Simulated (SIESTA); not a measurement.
CaCl2 under changes of volume

One of the cells (28.612 Å³/atom); the others are scaled copies at fixed shape and fractional positions:

```
CELL_PARAMETERS angstrom
6.40524 0.00000 0.00000
0.00000 6.40524 0.00000
0.00000 0.00000 4.18433
ATOMIC_POSITIONS crystal
Ca 0.00000 0.00000 0.00000
Ca 0.50000 0.50000 0.50000
Cl 0.19680 0.80320 0.50000
Cl 0.30320 0.30320 0.00000
Cl 0.80320 0.19680 0.50000
Cl 0.69680 0.69680 0.00000
```

The cell comes from a database or a generator and needn't be the stable form of this composition.

```yaml
Program: SIESTA 5.4.2
Functional: LDA
Potentials_or_basis: PseudoDojo 0.4 standard (LDA files)
Basis: DZP (energy shift 0.003 Ry; two zetas on semicore shells; d shell added on Ca)
Grid_cutoff: 800 Ry
Energy_shift: 0.003 Ry
k_mesh: 3 × 3 × 5
Occupations: fermi-dirac, width 0.05 eV
Spin: no spin polarisation
```

```csv
volume (Å³/atom),energy over the lowest point (meV/atom),pressure (GPa),gap on the mesh (eV),largest force (eV/Å)
26.895,0.00,-0.8,4.98,0.027
27.467,4.19,-1.6,4.99,0.054
28.040,11.07,-2.3,4.98,0.080
28.612,20.35,-2.9,4.98,0.103
29.184,31.78,-3.5,4.97,0.125
29.756,45.09,-4.0,4.96,0.145
30.328,?,?,?,?
```

What does the run at 30.328 Å³/atom give?

Energy over the lowest point 60.10 meV/atom; pressure -4.4 GPa; gap on the mesh 4.95 eV; largest force 0.163 eV/Å.

Worked out: A Birch-Murnaghan fit of order 3 (a polynomial in V^(-2/3)) to the other rows has its minimum at 26.40 Å³/atom, just outside them, with B0 = V·E''(V) = 43 GPa and B' = 4.4 at fixed shape and positions, which overstates the stiffness. It gives 60.11 meV/atom at 30.328 Å³/atom, against the run's 60.10, and -dE/dV = -4.4 GPa, against -4.4. 

Energies are extrapolated to zero smearing.

Caveats: an odd mesh through Γ misses points on the zone boundary, where band edges often lie; the basis of atomic orbitals isn't converged, which shifts pressures, moduli and gaps.

Cost: 7 timed runs behind this (LDA single point; inputs of 6 atoms) took 56 to 66 s of wall time each (median 63 s), on one thread of Arm Neoverse V2. Launch command of the longest: `siesta < CaCl2.fdf > CaCl2.out 2>&1`. The hosts were shared, so the times are rough.
